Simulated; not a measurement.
# AlN (P6_3mc): energy and pressure against volume

How does AlN (P6_3mc) respond to strong compression and slight expansion?

The COD entry's cell or inner coordinates are ideal or old and differ from later refinements, so a difference from it is no clean test against experiment.

Program: an electronic-structure code. Level of theory: DFT PBEsol, scalar-relativistic, plane waves, PAW. These are calculated values, not measurements.

### 1 Starting point

Symmetry: P6_3mc, No. 186, hexagonal system. The conventional cell has a = 3.114 Å, b = 3.114 Å, c = 4.983 Å, α = 90.00°, β = 90.00°, γ = 120.00°. Al (site symmetry 3m) has 4 N at 1.89 to 1.90 Å as nearest neighbours. Around N (site symmetry 3m) lie 4 Al at 1.89 to 1.90 Å.

Coordinates:

```xyz
4
Lattice="3.1138 0.0000 0.0000 -1.5569 2.6966 0.0000 0.0000 0.0000 4.9834" Properties=species:S:1:pos:R:3 pbc="T T T"
Al    0.0000    1.7977   -0.0050
Al    1.5569    0.8989    2.4868
N     0.0000    1.7977    1.8987
N     1.5569    0.8989    4.3904
```

This cell comes from an earlier session at PBEsol: 10.461 Å³/atom at 0.01 GPa, on a 10×10×6 mesh.

### 2 Volume × 0.96

File input.yaml:

```yaml
crystal:
  lattice:
    - [3.0717078568, 0.0, 0.0]
    - [-1.5358539284, 2.660177037, 0.0]
    - [0.0, 0.0, 4.9160769059]
  atoms:
    - { symbol: Al, position: [0.3333333333, 0.6666666667, -0.0009953168] }
    - { symbol: Al, position: [0.6666666667, 0.3333333333, 0.4990046832] }
    - { symbol: "N", position: [0.3333333333, 0.6666666667, 0.3809953168] }
    - { symbol: "N", position: [0.6666666667, 0.3333333333, 0.8809953168] }
basis:
  ecutwfc: 420
  ecutrho_ratio: 4
kpoints:
  mp_grid: { grid: [10, 10, 6] }
hamiltonian:
  xc: pbesol
scf:
  occupations: { method: gaussian, width: 0.05 }
output:
  forces: true
  stress: true
  eigenvalues: true
relax:
  f_tol: 0.01
  max_steps: 40
  cell: { stress_tol: 0.1, fix: [volume] }
```

The run is started by

```
$ dft run input.yaml --threads 1 --pin off --max-ram 2560MiB --backend cpu --events-out ev --progress --plain --runs-dir out
```

The program printed:

```text
Warning: RAYON_NUM_THREADS=1 ignored (pool sized by the plan → 1); use --threads N
Engine: dft, aarch64-unknown-linux-gnu
Pseudopotentials: kind: paw
Pseudopotential: Al, paw, valence charge 3, recommended cutoff 420 eV (normal), Al.paw
Pseudopotential: N, paw, valence charge 5, recommended cutoff 420 eV (normal), N.paw
Functional definition: PBEsol
  exchange = pbesol_x
  correlation = pbesol_c
Crystal: 4 atoms, lattice volume = 40.171 Å³
Basis set: ecut = 420 eV, 785 PW (Γ), exchange–correlation on 48×48×72 points (8 copies of the dense FFT grid, shifted against one another)
Bands: 12, of which v1, the nominal top of the filled ones, is band 8 counted from 1 (7 counted from 0)
Symmetry: 12 space group operations
Space group: P63mc (ITA 186), of the structure as read, at distance tolerance 3.4e-5 Å
k-points: 56 of 600 (time reversal used)
Non-local potential: Al, projectors of the file, l = 0: 2, l = 1: 2, l = 2: 1
Non-local potential: N, projectors of the file, l = 0: 2, l = 1: 2, l = 2: 1
PAW form: soft (Blöchl's): semilocal exchange-correlation on the pseudo side does not see the compensation charge
PAW frozen core: Al, regenerated for the run's functional, and the local potential with it (the file was generated under x = pbe(κ = 0.804, μ = 0.2195149727645171), c = pbe(β = 0.06672455060314922))
PAW frozen core: N, regenerated for the run's functional, and the local potential with it (the file was generated under x = pbe(κ = 0.804, μ = 0.2195149727645171), c = pbe(β = 0.06672455060314922))
PAW one-centre angular grid: Al, 110 points (default); XC on 64 Gauss nodes
PAW one-centre angular grid: N, 110 points (default); XC on 64 Gauss nodes
Initial density: superposition of atomic densities (neutral atoms: chi_scale 0, normalization atom), corrected by the library's trained network
Initial wavefunctions: pseudopotential atomic-orbital guess
Functional: x = pbesol(κ = 0.804, μ = 0.12345679012345678), c = pbesol(β = 0.046)
SCF iter   1: F=—  HF=-1811.885701 eV  |F-HF|=—  |Δ(HF+E_count)|=         —  Δρ=1.06e-2  dr2=4.76e-2  ethr=1.77e-3  ⟨swp⟩=5.5  Hψ=4414  notcnv=0
preconditioner: auto → none  [insulator: Δε(μ)=4.374 eV  Ē_g=13.259 eV  σ=0.050 eV  W_gap=1.00  n_scr=2 (ndim 8)  ℏωp=23.4 eV  f_vac=0.000  D(μ)=0.00/eV (n_scr^D=0)  ε∞_Penn≈4.1]
SCF iter   2: F=—  HF=-1811.871937 eV  |F-HF|=—  |Δ(HF+E_count)|=   1.38e-2  Δρ=1.41e-3  dr2=8.38e-4  ethr=2.97e-4  ⟨swp⟩=2.9  Hψ=1679  notcnv=0
SCF iter   3: F=—  HF=-1811.871766 eV  |F-HF|=—  |Δ(HF+E_count)|=   1.71e-4  Δρ=5.08e-4  dr2=5.26e-5  ethr=5.23e-6  ⟨swp⟩=2.1  Hψ=1062  notcnv=0
SCF iter   4: F=—  HF=-1811.871629 eV  |F-HF|=—  |Δ(HF+E_count)|=   1.37e-4  Δρ=1.88e-5  dr2=4.95e-8  ethr=6.25e-10  ⟨swp⟩=5.1  Hψ=3823  notcnv=0
iter 5 did not close the SCF: its close was put off for the readings that it lacked (scf_convergence_deferred on its scf_iter line)
SCF iter   5: F=-1811.871629 eV  HF=-1811.871629 eV  |F-HF|=3.34e-10  |Δ(HF+E_count)|=   3.15e-8  Δρ=1.77e-6  dr2=4.17e-10  ethr=3.10e-10  ⟨swp⟩=2.1  Hψ=1052  notcnv=0
SCF iter   6: F=-1811.871629 eV  HF=-1811.871629 eV  |F-HF|=6.37e-12  |Δ(HF+E_count)|=  4.07e-10  Δρ=2.39e-7  dr2=1.45e-11  ethr=2.61e-12  ⟨swp⟩=1.1  Hψ=2107  notcnv=0
SCF 1 converged in 6 iterations: F = -1811.871629 eV  dr2 = 1.45e-11
relax step   1: F+E_penalty+E_count = -1811.87162892 eV  Δ(F+E_penalty+E_count) = +0.000e0 eV  max|allowed force component| = 1.732e-2 eV/Å  Δτ_max = 0.0000 Å  P = +8.891 GPa  Ω = 40.171 Å³  fix = [volume]  reactions: volume +8.891 GPa  (6 SCF iters, dr2 threshold 1.00e-7 eV, accepted)
Basis set: ecut = 420 eV, 773 PW (Γ), exchange–correlation on 48×48×72 points (8 copies of the dense FFT grid, shifted against one another)
Initial density: handed on by an earlier stage of this run
Initial wavefunctions: those handed on with the density
iter 1 solved again at ethr=5.19e-8 eV; its pass at ethr=3.10e-3 eV (dr2=8.31e-6 eV) is discarded
SCF iter   1: F=—  HF=-1811.871946 eV  |F-HF|=—  |Δ(HF+E_count)|=         —  Δρ=1.96e-4  dr2=1.22e-5  ethr=5.19e-8  ⟨swp⟩=2.2  Hψ=4575  notcnv=0
preconditioner: auto → none  [insulator: Δε(μ)=4.445 eV  Ē_g=13.331 eV  σ=0.050 eV  W_gap=1.00  n_scr=2 (ndim 8)  ℏωp=23.4 eV  f_vac=0.000  D(μ)=0.00/eV (n_scr^D=0)  ε∞_Penn≈4.1]
SCF iter   2: F=—  HF=-1811.871808 eV  |F-HF|=—  |Δ(HF+E_count)|=   1.38e-4  Δρ=8.49e-5  dr2=2.09e-6  ethr=5.19e-8  ⟨swp⟩=2.0  Hψ=1117  notcnv=0
iter 3 did not close the SCF: its close was put off for the readings that it lacked (scf_convergence_deferred on its scf_iter line)
SCF iter   3: F=-1811.871808 eV  HF=-1811.871808 eV  |F-HF|=3.64e-9  |Δ(HF+E_count)|=   4.81e-7  Δρ=6.92e-6  dr2=7.00e-9  ethr=1.31e-8  ⟨swp⟩=2.1  Hψ=1120  notcnv=0
iter 4 did not close the SCF: its close was put off for the readings that it lacked (scf_convergence_deferred on its scf_iter line)
SCF iter   4: F=-1811.871808 eV  HF=-1811.871808 eV  |F-HF|=5.00e-12  |Δ(HF+E_count)|=   3.93e-9  Δρ=1.01e-6  dr2=1.91e-10  ethr=4.37e-11  ⟨swp⟩=2.0  Hψ=1055  notcnv=0
iter 5 did not close the SCF: its close was put off for the readings that it lacked (scf_convergence_deferred on its scf_iter line)
SCF iter   5: F=-1811.871808 eV  HF=-1811.871808 eV  |F-HF|=5.00e-12  |Δ(HF+E_count)|=  4.64e-11  Δρ=1.86e-7  dr2=8.27e-12  ethr=1.19e-12  ⟨swp⟩=2.1  Hψ=1007  notcnv=0
SCF iter   6: F=-1811.871808 eV  HF=-1811.871808 eV  |F-HF|=9.09e-13  |Δ(HF+E_count)|=  1.82e-12  Δρ=4.45e-8  dr2=2.34e-13  ethr=1.00e-12  ⟨swp⟩=1.0  Hψ=1568  notcnv=0
SCF 2 converged in 6 iterations: F = -1811.871808 eV  dr2 = 2.34e-13
relax step   2: F+E_penalty+E_count = -1811.87180791 eV  Δ(F+E_penalty+E_count) = -1.790e-4 eV  max|allowed force component| = 1.573e-2 eV/Å  Δτ_max = 0.0010 Å  P = +8.864 GPa  Ω = 40.171 Å³  energy of the carried Pulay correction = -6.675e-17 eV  fix = [volume]  reactions: volume +8.864 GPa  (6 SCF iters, dr2 threshold 4.00e-7 eV, accepted)
iter 1 solved again at ethr=3.36e-8 eV; its pass at ethr=3.10e-3 eV (dr2=5.37e-6 eV) is discarded
SCF iter   1: F=—  HF=-1811.871988 eV  |F-HF|=—  |Δ(HF+E_count)|=         —  Δρ=1.34e-4  dr2=6.67e-6  ethr=3.36e-8  ⟨swp⟩=2.2  Hψ=4484  notcnv=0
preconditioner: auto → none  [insulator: Δε(μ)=4.435 eV  Ē_g=13.331 eV  σ=0.050 eV  W_gap=1.00  n_scr=2 (ndim 8)  ℏωp=23.4 eV  f_vac=0.000  D(μ)=0.00/eV (n_scr^D=0)  ε∞_Penn≈4.1]
SCF iter   2: F=—  HF=-1811.871852 eV  |F-HF|=—  |Δ(HF+E_count)|=   1.36e-4  Δρ=5.83e-5  dr2=1.05e-6  ethr=3.36e-8  ⟨swp⟩=2.0  Hψ=1120  notcnv=0
iter 3 did not close the SCF: its close was put off for the readings that it lacked (scf_convergence_deferred on its scf_iter line)
SCF iter   3: F=-1811.871852 eV  HF=-1811.871852 eV  |F-HF|=2.96e-9  |Δ(HF+E_count)|=   1.93e-7  Δρ=6.69e-6  dr2=7.48e-9  ethr=6.57e-9  ⟨swp⟩=2.0  Hψ=1120  notcnv=0
iter 4 did not close the SCF: its close was put off for the readings that it lacked (scf_convergence_deferred on its scf_iter line)
SCF iter   4: F=-1811.871852 eV  HF=-1811.871852 eV  |F-HF|=8.23e-11  |Δ(HF+E_count)|=   3.11e-9  Δρ=1.07e-6  dr2=1.63e-10  ethr=4.68e-11  ⟨swp⟩=1.0  Hψ=672  notcnv=0
iter 5 did not close the SCF: its close was put off for the readings that it lacked (scf_convergence_deferred on its scf_iter line)
SCF iter   5: F=-1811.871852 eV  HF=-1811.871852 eV  |F-HF|=5.91e-12  |Δ(HF+E_count)|=  9.32e-11  Δρ=1.63e-7  dr2=7.89e-12  ethr=1.02e-12  ⟨swp⟩=2.7  Hψ=1168  notcnv=0
SCF iter   6: F=-1811.871852 eV  HF=-1811.871852 eV  |F-HF|=0.00e0  |Δ(HF+E_count)|=  1.82e-12  Δρ=3.19e-8  dr2=1.11e-13  ethr=1.00e-12  ⟨swp⟩=1.0  Hψ=1568  notcnv=0
SCF 3 converged in 6 iterations: F = -1811.871852 eV  dr2 = 1.11e-13
relax step   3: F+E_penalty+E_count = -1811.87185208 eV  Δ(F+E_penalty+E_count) = -4.417e-5 eV  max|allowed force component| = 9.035e-3 eV/Å  Δτ_max = 0.0009 Å  P = +8.844 GPa  Ω = 40.171 Å³  energy of the carried Pulay correction = -6.675e-17 eV  fix = [volume]  reactions: volume +8.844 GPa  (6 SCF iters, dr2 threshold 1.55e-8 eV, accepted)
Initial wavefunctions: pseudopotential atomic-orbital guess (no wavefunctions were taken with the density)
iter 1 solved again at ethr=7.02e-9 eV; its pass at ethr=3.10e-3 eV (dr2=1.12e-6 eV) is discarded
SCF iter   1: F=—  HF=-1811.872029 eV  |F-HF|=—  |Δ(HF+E_count)|=         —  Δρ=1.50e-5  dr2=1.02e-8  ethr=7.02e-9  ⟨swp⟩=3.2  Hψ=6418  notcnv=0
preconditioner: auto → none  [insulator: Δε(μ)=4.434 eV  Ē_g=13.331 eV  σ=0.050 eV  W_gap=1.00  n_scr=2 (ndim 8)  ℏωp=23.4 eV  f_vac=0.000  D(μ)=0.00/eV (n_scr^D=0)  ε∞_Penn≈4.1]
SCF iter   2: F=—  HF=-1811.871896 eV  |F-HF|=—  |Δ(HF+E_count)|=   1.34e-4  Δρ=8.09e-6  dr2=2.76e-9  ethr=6.36e-11  ⟨swp⟩=2.0  Hψ=1120  notcnv=0
SCF iter   3: F=—  HF=-1811.871896 eV  |F-HF|=—  |Δ(HF+E_count)|=   8.70e-9  Δρ=2.69e-6  dr2=2.76e-10  ethr=1.72e-11  ⟨swp⟩=2.0  Hψ=1120  notcnv=0
iter 4 did not close the SCF: its close was put off for the readings that it lacked (scf_convergence_deferred on its scf_iter line)
SCF iter   4: F=-1811.871896 eV  HF=-1811.871896 eV  |F-HF|=9.09e-13  |Δ(HF+E_count)|=   1.17e-9  Δρ=1.66e-7  dr2=4.78e-12  ethr=1.73e-12  ⟨swp⟩=2.4  Hψ=1169  notcnv=0
iter 5 did not close the SCF: its close was put off for the readings that it lacked (scf_convergence_deferred on its scf_iter line)
SCF iter   5: F=-1811.871896 eV  HF=-1811.871896 eV  |F-HF|=1.36e-12  |Δ(HF+E_count)|=  4.55e-13  Δρ=5.00e-8  dr2=3.37e-13  ethr=1.00e-12  ⟨swp⟩=1.0  Hψ=672  notcnv=0
iter 6 did not close the SCF: its close was put off for the readings that it lacked (scf_convergence_deferred on its scf_iter line)
SCF iter   6: F=-1811.871896 eV  HF=-1811.871896 eV  |F-HF|=6.82e-13  |Δ(HF+E_count)|=    0.00e0  Δρ=1.48e-8  dr2=2.64e-14  ethr=1.00e-12  ⟨swp⟩=1.0  Hψ=672  notcnv=0
iter 7 did not close the SCF: its close was put off for the readings that it lacked (scf_convergence_deferred on its scf_iter line)
SCF iter   7: F=-1811.871896 eV  HF=-1811.871896 eV  |F-HF|=0.00e0  |Δ(HF+E_count)|=  4.55e-13  Δρ=6.44e-9  dr2=4.97e-15  ethr=1.00e-12  ⟨swp⟩=1.0  Hψ=672  notcnv=0
SCF iter   8: F=-1811.871896 eV  HF=-1811.871896 eV  |F-HF|=0.00e0  |Δ(HF+E_count)|=  2.27e-13  Δρ=1.35e-9  dr2=1.99e-16  ethr=1.00e-12  ⟨swp⟩=1.1  Hψ=1639  notcnv=0
SCF 4 converged in 8 iterations: F = -1811.871896 eV  dr2 = 1.99e-16
relax step   4: F+E_penalty+E_count = -1811.87189562 eV  Δ(F+E_penalty+E_count) = -4.354e-5 eV  max|allowed force component| = 8.952e-3 eV/Å  Δτ_max = 0.0000 Å  P = +8.845 GPa  Ω = 40.171 Å³  fix = [volume]  reactions: volume +8.845 GPa  stress off target by 5.64e-2 GPa on what of the cell is left free  SCF on the basis re-selected at this cell (its energy is not comparable with the rows above)  (8 SCF iters)
basis re-selected at this cell: Δ(F+E_penalty+E_count) = -4.354e-5 eV, ΔP = +0.001 GPa vs the last step (what re-selecting the basis moved, of the pressure what is left beyond the Pulay correction that the steps carried, after the strain that the cell walked since its last selection, with what the two solves' SCF thresholds leave and, on support functions, any second-order correction that the steps lacked; it is no measure of the basis error at this ecutwfc). This SCF's stress stands 5.64e-2 GPa from its target on what of the cell is left free (relax.cell.stress_tol is 1.00e-1 GPa) and its largest allowed force component is 8.95e-3 eV/Å (relax.f_tol is 1.00e-2 eV/Å): within both
SCF converged after 8 iterations
Free energy (F): -1811.871896 eV
Harris-Foulkes:  -1811.871896 eV  (|F-HF|=0.00e0)
Internal energy: -1811.871896 eV  (E = F + TS)
E sigma→0 (E₀):  -1811.871896 eV
Fermi energy:    9.722665 eV
--- Per-component energies (eV) ---
  E_band       = 34.244555
  E_kinetic    = 321.192978
  E_local      = -438.750977  (includes V_loc(G=0)·N_el)
  E_nonlocal   = 112.091653
  E_hartree    = 151.613069
  E_xc         = -202.476172
  E_vxc        = -216.314132  (∫ρ·V_xc dr)
  E_paw        = -1156.069872  (= ΣΔE_a)
  E_vpaw       = -47.201292  (= ΣTr[D̂ρ^β])
  E_aug_tail   = 0.000187  (compensation charges beyond the density's cutoff)
  E_ewald      = -599.567237
  E_core_change = 0.094476  (= ΣΔE_core)
  E_smearing   = -0.000000  (= −TS)
  E_closure    = 0.000000  (closes the sum)
  Σ components = -1811.871896   (vs F -1811.871896, Δ=0.00e0)
--- Forces (eV/Å), atoms counted from 1 ---
  atom   1  Al     0.00000000    -0.00000000    -0.00895353
  atom   2  Al    -0.00000000     0.00000000    -0.00895353
  atom   3  N      0.00000000     0.00000000     0.00894979
  atom   4  N      0.00000000    -0.00000000     0.00894979
  max |Σ_I F_I| component: 7.48e-6 eV/Å
--- Stress (GPa, compression-positive) ---
        8.816608       0.000000      -0.000000
        0.000000       8.816608       0.000000
       -0.000000       0.000000       8.901273
  P = ⅓ Tr σ = 8.8448 GPa (88.448 kbar)
--- Band table (eV; the first three rows and the last of 56) ---
  k-point 0: bands = ["-7.9202", "-5.6014", "1.2632", "6.5678", "6.5678", "7.2398", "7.2398", "7.5055", "11.9398", "14.3513", "18.3241", "18.7587"]
  k-point 1: bands = ["-7.8073", "-5.8312", "1.6606", "6.6104", "6.6104", "6.8939", "7.1924", "7.1924", "12.4282", "14.4231", "18.1430", "18.7225"]
  k-point 2: bands = ["-7.4792", "-6.3708", "2.6926", "5.5685", "6.7284", "6.7284", "7.0641", "7.0641", "13.3770", "14.4958", "17.8549", "18.7711"]
  k-point 55: bands = ["-5.2283", "-5.2283", "2.3909", "2.3909", "3.6486", "3.6486", "6.6594", "6.6594", "14.5944", "14.5944", "15.8194", "15.8194"]
--- Relaxed structure (3 steps of the walk, 3 accepted, 1 SCFs on fresh bases) ---
  F+E_penalty+E_count = -1811.87189562 eV   max|allowed force component| = 8.952e-3 eV/Å   (the final SCF, on the basis selected at the relaxed cell)
  cell:  # Å, volume = 40.1707 Å³
    - [3.074834375628875, 0.0, -2.3031528358380035e-34]
    - [-1.5374171878144376, 2.6628846817242686, 1.1515764179190017e-34]
    - [-3.6860525137315255e-34, 0.0, 4.906084567560583]
  atoms:
    - { symbol: Al, position: [0.3333333333333333, 0.6666666666666666, -0.0013788091614583616] }
    - { symbol: Al, position: [0.6666666666666666, 0.3333333333333333, 0.4986211908385416] }
    - { symbol: N, position: [0.3333333333333333, 0.6666666666666666, 0.38137880916145833] }
    - { symbol: N, position: [0.6666666666666666, 0.3333333333333333, 0.8813788091614583] }
```

Run time: 25 s. Hardware: 1 thread of Arm Neoverse N1, shared host; peak memory 0.33 GiB.

The steps of the relaxation:

```csv
step,energy from step 1 (meV/atom),largest force component (eV/Å),pressure (GPa),volume (Å³/atom)
1,0.0,0.017,8.89,10.043
2,0.0,0.016,8.86,10.043
3,-0.1,0.009,8.84,10.043
4,-0.1,0.009,8.84,10.043
```

Step 1 is the start. Step 4 repeats the geometry before it on a plane-wave basis chosen anew for the final cell, which leaves the energy as it was.

This gives: volume 10.043 Å³/atom, pressure 8.84 GPa, mesh gap 4.43 eV.

[end of part 1 of 4]
